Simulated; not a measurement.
# SnO2: interstitial H, part 2 of 3

What does interstitial H do to the electrons of SnO2 (Pbcn host)? The defect is relaxed in a supercell and its densities are compared with the perfect crystal's.

DFT PBE, scalar-relativistic, plane waves, PAW.

**4. The neutral defect**

File input.yaml:

```yaml
crystal:
  lattice:
    - [-4.735146, 5.750912, 5.247114]
    - [4.735146, -5.750912, 5.247114]
    - [4.735146, 5.750912, -5.247114]
  atoms:
    - { symbol: Sn, position: [0.7085426867, 0.1274263218, 0.0857607258] }
    - { symbol: Sn, position: [0.2085790631, 0.6265079552, 0.0850956145] }
    - { symbol: Sn, position: [0.2127480666, 0.1268754657, 0.5821378211] }
    - { symbol: Sn, position: [0.7144044341, 0.6247295406, 0.5936717157] }
    - { symbol: Sn, position: [0.5433221411, 0.1255270306, 0.4165068602] }
    - { symbol: Sn, position: [0.0555042251, 0.6329343335, 0.4237861468], spin: 0.2 }
    - { symbol: Sn, position: [0.0341710642, 0.1223966017, 0.9143488562] }
    - { symbol: Sn, position: [0.5410204865, 0.6279158752, 0.9200456251] }
    - { symbol: Sn, position: [0.2953487507, 0.3771626636, 0.4167909638] }
    - { symbol: Sn, position: [0.7989367442, 0.8850661977, 0.4212572234] }
    - { symbol: Sn, position: [0.7909379828, 0.3796050873, 0.9161287313] }
    - { symbol: Sn, position: [0.2911841381, 0.8757172266, 0.9183038826] }
    - { symbol: Sn, position: [0.441846973, 0.3619944941, 0.0677136968] }
    - { symbol: Sn, position: [0.9610523849, 0.8781645114, 0.0873324385] }
    - { symbol: Sn, position: [0.9618308528, 0.3778745681, 0.5842833206] }
    - { symbol: Sn, position: [0.4671094152, 0.8795642335, 0.588162146] }
    - { symbol: O, position: [0.8345378897, 0.4193780514, 0.1806561881], spin: 0.2 }
    - { symbol: O, position: [0.3417632355, 0.9059147434, 0.1695224575] }
    - { symbol: O, position: [0.3441340126, 0.4078714213, 0.669056207] }
    - { symbol: O, position: [0.8360262968, 0.8992224001, 0.663123847] }
    - { symbol: O, position: [0.9085119282, 0.0793775474, 0.0667356912] }
    - { symbol: O, position: [0.4090154482, 0.5777777329, 0.0669905372] }
    - { symbol: O, position: [0.4144677584, 0.080250936, 0.5671333733] }
    - { symbol: O, position: [0.9140064208, 0.5810639548, 0.5646412845] }
    - { symbol: O, position: [0.7391132975, 0.1737140976, 0.3329526148] }
    - { symbol: O, position: [0.2440328468, 0.6759976112, 0.3346573666] }
    - { symbol: O, position: [0.2266603369, 0.1641210398, 0.8238822173] }
    - { symbol: O, position: [0.7380558158, 0.6727309574, 0.837968203] }
    - { symbol: O, position: [0.5169086661, 0.3462694347, 0.4348705561] }
    - { symbol: O, position: [0.0162357645, 0.8467780346, 0.4371313152] }
    - { symbol: O, position: [0.0117440297, 0.3480623627, 0.9425957059] }
    - { symbol: O, position: [0.5142429877, 0.8464853054, 0.9352765928] }
    - { symbol: O, position: [0.485362531, 0.1557646396, 0.0639821805] }
    - { symbol: O, position: [0.9882528845, 0.6578866431, 0.0680982414] }
    - { symbol: O, position: [0.9926423311, 0.1611579261, 0.5687467005] }
    - { symbol: O, position: [0.4934517182, 0.6540960998, 0.5558424265] }
    - { symbol: O, position: [0.2599414708, 0.3255354846, 0.1659652067] }
    - { symbol: O, position: [0.7647702434, 0.8282692706, 0.1707914423] }
    - { symbol: O, position: [0.7656909499, 0.3307081293, 0.6682930626] }
    - { symbol: O, position: [0.2719028102, 0.8326643155, 0.6731184074] }
    - { symbol: O, position: [0.0940365331, 0.4238393622, 0.4353231418] }
    - { symbol: O, position: [0.5939886339, 0.9218260642, 0.435162683] }
    - { symbol: O, position: [0.586938011, 0.4207376956, 0.9345777702] }
    - { symbol: O, position: [0.0877260298, 0.9207443587, 0.9336231993] }
    - { symbol: O, position: [0.1635195883, 0.0977037194, 0.3325056313] }
    - { symbol: O, position: [0.6675592879, 0.5800352318, 0.316537405], spin: 0.2 }
    - { symbol: O, position: [0.66648561, 0.101437331, 0.837194598] }
    - { symbol: O, position: [0.161322882, 0.5960716102, 0.83332653] }
    - { symbol: H, position: [0.7420062161, 0.5221363869, 0.2680877163], spin: 0.2 }
magnetization:
  spin_polarized: true
basis:
  ecutwfc: 420
  fft_grid_basis: typed
kpoints:
  mp_grid: { grid: [2, 2, 2] }
hamiltonian:
  xc: pbe
  pseudopotentials: { kind: paw }
scf:
  occupations: { method: gaussian, width: 0.05 }
output:
  forces: true
  stress: false
  eigenvalues: true
  bader: true
  write_density: true
  volumetric_format: npy
  populations: true
```

On the command line:

```
dft run input.yaml --threads 4 --pin off --max-ram 10240MiB --backend cpu --events-out ev --progress --plain --runs-dir out
```

What it wrote:

```text
Warning: RAYON_NUM_THREADS=4 ignored (pool sized by the plan → 4); use --threads N
Engine: dft, x86_64-unknown-linux-gnu
Pseudopotentials: kind: paw
Pseudopotential: Sn, paw, valence charge 14, recommended cutoff 420 eV (normal), Sn.paw
Pseudopotential: O, paw, valence charge 6, recommended cutoff 420 eV (normal), O.paw
Pseudopotential: H, paw, valence charge 1, recommended cutoff 420 eV (normal), H.paw
Functional definition: PBE
  parameter kappa = 0.804
  parameter beta = 0.06672455060314922
  exchange = pbe_x(kappa = kappa, mu = beta*pi^2/3)
  correlation = pbe_c(beta = beta)
Crystal: 49 atoms, lattice volume = 571.545 Å³
Basis set: ecut = 420 eV, 11169 PW (Γ), exchange–correlation on 128×128×128 points (8 copies of the dense FFT grid, shifted against one another)
Bands: 258, of which v1, the nominal top of the filled ones, is band 209 counted from 1 (208 counted from 0)
Symmetry: 1 space group operations
Space group: P1 (ITA 1), of the structure as read, at distance tolerance 8.3e-5 Å
Magnetic group: BNS 1.1 (UNI 1), of the structure as read, at distance tolerance 8.3e-5 Å
k-points: 8
Non-local potential: Sn, projectors of the file, l = 0: 2, l = 1: 2, l = 2: 2, l = 3: 2
Non-local potential: O, projectors of the file, l = 0: 2, l = 1: 2, l = 2: 1
Non-local potential: H, projectors of the file, l = 0: 2, l = 1: 1
PAW form: soft (Blöchl's): semilocal exchange-correlation on the pseudo side does not see the compensation charge
PAW one-centre angular grid: Sn, 590 points (default); XC on 64 Gauss nodes
PAW one-centre angular grid: O, 110 points (default); XC on 64 Gauss nodes
PAW one-centre angular grid: H, 110 points (default); XC on 64 Gauss nodes
Initial density: superposition of atomic densities (chi_scale 0.1, normalization cell, long waves kept (reshape's long-wave potential 0.03 eV rms))
Starting moments: Σ|m| = 0.8 μB on 4 of 49 sites
Initial wavefunctions: pseudopotential atomic-orbital guess
Functional: x = pbe(κ = 0.804, μ = 0.2195149727645171), c = pbe(β = 0.06672455060314922)
SCF iter   1: F=—  HF=-114566.175573 eV  |F-HF|=—  |Δ(HF+E_count)|=         —  Δρ=4.46e-2 (↑4.35e-2 ↓4.46e-2)  dr2=3.23e1  dr2_m=1.09e-1  M=0.086 μB ∫|m|=0.153 μB  β_m=0.30  ethr=3.10e-3  ⟨swp⟩=5.0  Hψ=15304  notcnv=0  defer=337
preconditioner: auto → Kerker (q_TF=auto, 2.589 Å⁻¹)  [metal: Δε(μ)=0.018 eV  Ē_g=20.114 eV  σ=0.050 eV  W_gap=0.20  n_scr=170 (ndim 8)  ℏωp=31.7 eV  f_vac=0.000  D(μ)=11.62/eV (n_scr^D=70)]
spin=Collinear: Kerker preconditioning applied to the charge; magnetization (m = ρ↑ − ρ↓) channel mixes plain (no charge-response kernel on spin).
SCF iter   2: F=—  HF=-114561.199176 eV  |F-HF|=—  |Δ(HF+E_count)|=    4.98e0  Δρ=3.02e-2 (↑2.95e-2 ↓3.02e-2)  dr2=1.41e1  dr2_m=5.73e-2  M=0.066 μB ∫|m|=0.123 μB  β_m=0.30  ethr=3.10e-3  ⟨swp⟩=2.2  Hψ=5093  notcnv=0  defer=678
SCF iter   3: F=—  HF=-114557.989093 eV  |F-HF|=—  |Δ(HF+E_count)|=    3.21e0  Δρ=1.31e-2 (↑1.30e-2 ↓1.31e-2)  dr2=1.99e0  dr2_m=3.02e-2  M=0.050 μB ∫|m|=0.093 μB  β_m=0.30  ethr=3.10e-3  ⟨swp⟩=2.0  Hψ=5484  notcnv=0  defer=678
[... 5 lines left out ...]
spin-set hold released at iteration 7 (site moments contracting): the magnetisation degrees of freedom join the quasi-Newton model from the next iteration; the mixer history was flushed
[... 6 lines left out ...]
SCF iter  14: F=—  HF=-114557.812649 eV  |F-HF|=—  |Δ(HF+E_count)|=   8.76e-7  Δρ=7.01e-6 (↑7.01e-6 ↓6.36e-6)  dr2=1.84e-6  dr2_m=2.98e-8  M=0.000 μB ∫|m|=0.000 μB  β_m=0.91  ethr=2.79e-9  ⟨swp⟩=2.0  Hψ=5395  notcnv=0  defer=678
SCF iter  15: F=—  HF=-114557.812649 eV  |F-HF|=—  |Δ(HF+E_count)|=   4.39e-7  Δρ=3.93e-6 (↑3.93e-6 ↓3.77e-6)  dr2=3.74e-7  dr2_m=1.80e-9  M=0.000 μB ∫|m|=0.000 μB  β_m=0.84  ethr=4.41e-10  ⟨swp⟩=2.0  Hψ=5510  notcnv=0  defer=678
SCF iter  16: F=-114557.812649 eV  HF=-114557.812649 eV  |F-HF|=3.36e-8  |Δ(HF+E_count)|=   2.12e-8  Δρ=1.41e-6 (↑1.41e-6 ↓1.41e-6)  dr2=6.64e-8  dr2_m=3.69e-10  M=0.000 μB ∫|m|=0.000 μB  ethr=2.40e-11  ⟨swp⟩=12.4  Hψ=22391  notcnv=0
SCF 1 converged in 16 iterations: F = -114557.812649 eV  dr2 = 6.64e-8
WARN: the starting moments were not kept: the SCF closed with an absolute magnetisation of 3.0e-5 μB, where they sum to 0.8 μB in size (4 sites). That is at most 0.1 of that sum. Measured as dr2_m measures the in/out step, that magnetisation stands 5.5e-11 eV from none, at or under the dr2_threshold of 1.0e-7 eV: it is no larger than a step whose dr2_m would equal this threshold. The system may hold no moment; this SCF shows only that its start led to no more than that. To try another start: raise the starting moments (crystal.atoms[].spin, magnetization.per_species, magnetization.initial_magnetization, or on a non-collinear deck that types none of these the spinor_matrix: blocks that start its atoms; where the total moment is fixed, keep their sum and leave initial_magnetization as it is; typed ones take the place of any that the run laid by itself, positive ones on a crystal's lanthanoids without a Hubbard term where scf.initial_density.shell_occupations: [] is typed) or, if the notice of its spin-set hold's release reads "site moments contracting" or "site moments show no strong build", lengthen the hold (scf.mixing.spin_hold: { on: { confirm: 4 } }). Each may lead to a state that holds a moment. A second SCF, from the converged charge density, with the starting moments and any scf.initial_density.shell_occupations laid on it anew, would have followed, and was not run: the deck does not ask for one (magnetization.retry_lost_moments is false, the default). To let it run, set magnetization.retry_lost_moments: true and run the deck again, where that key's refused combinations let it; where memory then withholds it, that run's warning says so.
SCF converged after 16 iterations
Magnetization: 0.0000 μB (208.5000 up, 208.5000 down)
Absolute magnetization: 0.0000 μB (∫|ρ↑−ρ↓|, with the PAW one-centre terms)
Spin contamination: 0.0000 ħ² per cell (⟨S²⟩ above its minimum at these occupations)
Per-site moments (μB) at R_I (Å): [(2.7323525924151326e-9, 0.8373528836862887), (1.0255780188156412e-7, 0.8391791408964657), (1.6599485377081573e-7, 0.8405641140487227), (1.357422810372145e-7, 0.8289877894464913), (1.2320720132920702e-7, 0.8396881077366594), (3.232276046136288e-9, 0.8424435767443791), (7.175823057521849e-8, 0.840709186289707), (1.2408097851801386e-7, 0.8385075405260242), (1.3493508491553054e-7, 0.8411276225561009), (1.0798024261608745e-7, 0.8341754602404204), (6.257575423605757e-8, 0.8398614328711639), (1.1412896631236063e-7, 0.8417257792636912), (7.218450785652535e-8, 0.8391270787859131), (8.79874593025198e-8, 0.8376609919064781), (1.4295258810479098e-7, 0.8383770309121735), (1.040840998999673e-7, 0.8420380709350763), (2.654376792469424e-6, 0.6311456592411033), (3.1916269209144523e-7, 0.8396881077366594), (-2.10186020004927e-7, 0.8413386396792957), (4.642543693021043e-7, 0.845359392139692), (2.9610332570889834e-7, 0.8390862352582422), (1.542217938089105e-7, 0.8414728381278452), (2.1869989876540058e-8, 0.8405641140487227), (-1.9367334520613947e-7, 0.8375272042580725), (3.2874259898034674e-7, 0.8373528836862887), (2.796413283488995e-7, 0.8391791408964657), (2.878120848541173e-7, 0.8406537265876282), (2.9509760367715734e-7, 0.8289877894464913), (1.9225523427702734e-7, 0.8417903810767599), (-1.7150721345403664e-8, 0.8462720270540658), (9.014995931570838e-8, 0.840709186289707), (2.7288431777532566e-7, 0.8385075405260242), (2.288247199064079e-7, 0.8391270787859131), (1.455589389413571e-7, 0.8403251819606827), (8.613423262085621e-8, 0.8383770309121735), (1.352771188671619e-7, 0.8422972252238398), (5.62263263005409e-7, 0.8411276225561009), (5.145495483391847e-7, 0.8341754602404204), (1.8671988979639688e-7, 0.8398614328711639), (2.257907408568007e-7, 0.8417257792636912), (-1.2923664681893252e-8, 0.8412978399331449), (2.3351671860573832e-7, 0.8346571786324153), (-9.785330427354971e-8, 0.8415764033600034), (9.678855025055269e-8, 0.8443276823309953), (1.9412654089157804e-7, 0.8376609919064781), (4.095900699906479e-7, 0.4290786541524988), (3.8146792824042923e-7, 0.8420380709350763), (-5.517632010416647e-8, 0.8398352482637449), (-1.4134286423549308e-6, 0.4290786541524988)]
Free energy (F): -114557.812649 eV
Harris-Foulkes:  -114557.812649 eV  (|F-HF|=3.36e-8)
Internal energy: -114557.800125 eV  (E = F + TS)
E sigma→0 (E₀):  -114557.806387 eV
Entropy (-TS):   -0.012524 eV (-0.256 meV/atom)
Fermi energy:    12.552675 eV
--- Per-component energies (eV) ---
  E_band       = -858.515148
  E_kinetic    = 8683.225859
  E_local      = -22202.443688  (includes V_loc(G=0)·N_el)
  E_nonlocal   = 1074.467603
  E_hartree    = 11612.043163
  E_xc         = -8452.223223
  E_vxc        = -4527.567030  (∫ρ·V_xc dr)
  E_paw        = -71425.894019  (= ΣΔE_a)
  E_vpaw       = -7110.368063  (= ΣTr[D̂ρ^β])
  E_aug_tail   = 0.077739  (compensation charges beyond the density's cutoff)
  E_ewald      = -33847.053559
  E_smearing   = -0.012524  (= −TS)
  E_closure    = -0.000000  (closes the sum)
  Σ components = -114557.812649   (vs F -114557.812649, Δ=0.00e0)
--- Forces (eV/Å), atoms counted from 1 ---
  atom   1  Sn     0.02023079    -0.00587003     0.00470507
  atom   2  Sn    -0.00391619     0.00527430    -0.00036974
  atom   3  Sn     0.00172394     0.00159666     0.00443194
  atom   4  Sn    -0.02084775    -0.02353961     0.00109050
  atom   5  Sn     0.00128486    -0.00307214     0.00831841
  atom   6  Sn    -0.00577702    -0.00571849    -0.00770752
  atom   7  Sn     0.00463205     0.00622555     0.00642961
  atom   8  Sn     0.00099271     0.00727144    -0.00853699
  atom   9  Sn     0.00068130     0.00391705     0.01356423
  atom  10  Sn    -0.01648148    -0.00443468    -0.02735740
  atom  11  Sn     0.01397127     0.00180537    -0.00615803
  atom  12  Sn     0.00202457     0.00066548     0.00456473
  atom  13  Sn     0.01938898     0.02694664     0.01417944
  atom  14  Sn     0.00357476    -0.00108198    -0.00575202
  atom  15  Sn     0.00004619    -0.00951395     0.00634979
  atom  16  Sn    -0.01015653     0.00132658    -0.00340355
  atom  17  O     -0.00983352     0.00637071     0.00252758
  atom  18  O      0.00021447    -0.00018204    -0.00143499
  atom  19  O     -0.00125792    -0.00097884    -0.00346513
  atom  20  O      0.00670848     0.00727378     0.00608769
  atom  21  O     -0.00214691    -0.00207963    -0.00488549
  atom  22  O      0.00141834    -0.00785717     0.00229114
  atom  23  O     -0.00046246     0.00353401    -0.00343439
  atom  24  O      0.00198193     0.00176175    -0.00006688
  atom  25  O     -0.00057881     0.00204746    -0.00303476
  atom  26  O     -0.00097899    -0.00121577     0.00483119
  atom  27  O     -0.00361961    -0.00215634    -0.00353454
  atom  28  O      0.00049747     0.00066402     0.00469974
  atom  29  O     -0.00251469     0.00260917    -0.00622663
  atom  30  O      0.00387118    -0.00142848     0.00111169
  atom  31  O     -0.00253008     0.00131333    -0.00095149
  atom  32  O      0.00013058     0.00199709     0.00204982
  atom  33  O     -0.00797383     0.00124267    -0.00731621
  atom  34  O      0.00121555     0.00072208     0.00437830
  atom  35  O     -0.00004420    -0.00045944    -0.00070650
  atom  36  O      0.00979975    -0.00243586    -0.00238524
  atom  37  O     -0.00272826    -0.00537214    -0.00756437
  atom  38  O     -0.00388515    -0.00364154     0.00819418
  atom  39  O      0.00362067     0.00628543    -0.00246024
  atom  40  O     -0.00071739    -0.00144935     0.00236316
  atom  41  O     -0.00389125     0.00518004    -0.00080575
  atom  42  O      0.00834689    -0.00389443     0.00152879
  atom  43  O     -0.00520598    -0.00549674     0.00301444
  atom  44  O      0.00051722    -0.00077943    -0.00441500
  atom  45  O     -0.00298009    -0.00071727    -0.00468681
  atom  46  O      0.00751624     0.00971508     0.02435002
  atom  47  O     -0.00792287    -0.00454535    -0.00366206
  atom  48  O      0.00291896    -0.00058383    -0.00002973
  atom  49  H     -0.00084921    -0.00725796    -0.01071187
  max |Σ_I F_I| component: 1.68e-5 eV/Å
--- Band table (eV; the first three rows and the last of 16) ---
[... 4 lines left out ...]
--- Löwdin populations: 49 sites ---
  site symbol       q [e]    m [muB]
     0     Sn     12.3056    -0.0000
     1     Sn     12.2875     0.0000
     2     Sn     12.2920     0.0000
     3     Sn     12.3069     0.0000
     4     Sn     12.2950     0.0000
     5     Sn     12.3092    -0.0000
     6     Sn     12.2987     0.0000
     7     Sn     12.2918     0.0000
     8     Sn     12.2901     0.0000
     9     Sn     12.3061     0.0000
    10     Sn     12.3061     0.0000
    11     Sn     12.2932     0.0000
    12     Sn     12.2949     0.0000
    13     Sn     12.2924     0.0000
    14     Sn     12.2933     0.0000
    15     Sn     12.2962     0.0000
    16      O      6.7819     0.0000
    17      O      6.8025     0.0000
    18      O      6.8032    -0.0000
    19      O      6.7947     0.0000
    20      O      6.7995     0.0000
    21      O      6.8006     0.0000
    22      O      6.8006     0.0000
    23      O      6.8046    -0.0000
    24      O      6.8010     0.0000
    25      O      6.8013     0.0000
    26      O      6.8005     0.0000
    27      O      6.8022     0.0000
    28      O      6.7989     0.0000
    29      O      6.8068     0.0000
    30      O      6.8024     0.0000
    31      O      6.8037     0.0000
    32      O      6.8047     0.0000
    33      O      6.8001     0.0000
    34      O      6.8035     0.0000
    35      O      6.8028     0.0000
    36      O      6.8017     0.0000
    37      O      6.8016     0.0000
    38      O      6.8028     0.0000
    39      O      6.8002     0.0000
    40      O      6.8006     0.0000
    41      O      6.7986     0.0000
    42      O      6.8043    -0.0000
    43      O      6.8011     0.0000
    44      O      6.8014     0.0000
    45      O      6.6936     0.0000
    46      O      6.7975     0.0000
    47      O      6.8021    -0.0000
    48      H      0.6534    -0.0000
  spilling = 0.004956 (of n_electrons = 417.000000)
--- Bader charges: 49 sites ---
  site symbol  charge [e]  shift [e]    m [muB]
     0     Sn      2.4455     0.0138     0.0000
     1     Sn      2.4694     0.0145     0.0000
     2     Sn      2.4623     0.0145     0.0000
     3     Sn      2.4325     0.0139     0.0000
     4     Sn      2.4589     0.0144     0.0000
     5     Sn      2.4436     0.0148     0.0000
     6     Sn      2.4508     0.0143     0.0000
     7     Sn      2.4623     0.0144     0.0000
     8     Sn      2.4653     0.0144     0.0000
     9     Sn      2.4384     0.0139     0.0000
    10     Sn      2.4430     0.0138     0.0000
    11     Sn      2.4616     0.0145     0.0000
    12     Sn      2.4515     0.0151     0.0000
    13     Sn      2.4619     0.0144     0.0000
    14     Sn      2.4608     0.0143     0.0000
    15     Sn      2.4556     0.0143     0.0000
    16      O     -1.2515     0.0060     0.0000
    17      O     -1.2475     0.0074     0.0000
    18      O     -1.2466     0.0072     0.0000
    19      O     -1.2378     0.0074     0.0000
    20      O     -1.2425     0.0074     0.0000
    21      O     -1.2446     0.0075     0.0000
    22      O     -1.2446     0.0072     0.0000
    23      O     -1.2455     0.0071     0.0000
    24      O     -1.2447     0.0073     0.0000
    25      O     -1.2460     0.0076     0.0000
    26      O     -1.2490     0.0080     0.0000
    27      O     -1.2495     0.0077     0.0000
    28      O     -1.2403     0.0074     0.0000
    29      O     -1.2473     0.0070     0.0000
    30      O     -1.2452     0.0072     0.0000
    31      O     -1.2485     0.0072     0.0000
    32      O     -1.2469     0.0072     0.0000
    33      O     -1.2437     0.0074     0.0000
    34      O     -1.2499     0.0076     0.0000
    35      O     -1.2440     0.0074     0.0000
    36      O     -1.2460     0.0075     0.0000
    37      O     -1.2435     0.0073     0.0000
    38      O     -1.2485     0.0071     0.0000
    39      O     -1.2463     0.0076     0.0000
    40      O     -1.2454     0.0074     0.0000
    41      O     -1.2408     0.0073     0.0000
    42      O     -1.2460     0.0072     0.0000
    43      O     -1.2451     0.0071     0.0000
    44      O     -1.2472     0.0076     0.0000
    45      O     -1.2533     0.0027     0.0000
    46      O     -1.2423     0.0073     0.0000
    47      O     -1.2469     0.0073     0.0000
    48      H      0.6035     0.0006     0.0000
  estimated error of the sums over rays = 6.2e-4 e
```

Run time: 98 s. Hardware: 4 threads of AMD EPYC 9R45 (Zen 5), shared host; peak memory 3.9 GiB.

Density of the defect cell less that of the perfect one in a lattice plane of the grid's cell (edges 9.11 and 9.11 Å, at 0.580 of the third edge), which holds O.

Ten even steps from ' ' (-2.34 e/Å³) to '@' (2.03 e/Å³):
```
++++++++++++++++++++++++++++++++++++++++++++++++
++++++++++++++++++++++++++--==++++++++++++++++++
++++++==++**++++++++++++======++++++++++++++++++
++++====++++++++++++++++++++++++++++++++++++++++
++++++++++++++++++++++++++++++++++++++++++++++++
++++++++++++++++++++++++++++++++++++++++++++++++
++++++++++++++++++++++++++++++++++****++++++++++
++++++++++++++++++++++++++++++++**@@##++++==++**
++++++++++++++++++++====++++++--::==++++====++**
++++++++++++++++++++==++**++++==::==++++++++++++
====**++++++++++++++++++++++++++==++++++++++++==
  --**++++++++++++++++++++++======++++++++++++--
::==++++++++++++++++++++++++--..++%%**++++++++--
==++++++++++++++++++++++++==----%%@@##**++++++++
++++++++==++++++++++++++++++==++##****++++++++++
++++++++++++++++++++++++++++++++++++++++++++++++
++++++++++++++++++++++++++++++++++++++++++++++++
++++++++++++++++++++****++++++++++++++++++++++++
++++++++====++++++====++++++++++++++++++++++++++
++++++++====++++++====++++++++++++++++++++++====
```
Columns run along the first of these edges and rows up along the second, over one cell in 24 and 20 even steps from the bottom left corner. Atoms in the plane (fractional): O at (0.41, 0.07), O at (0.91, 0.56), O at (0.67, 0.32), O at (0.16, 0.83).

(Part 2 of 3 ends here.)
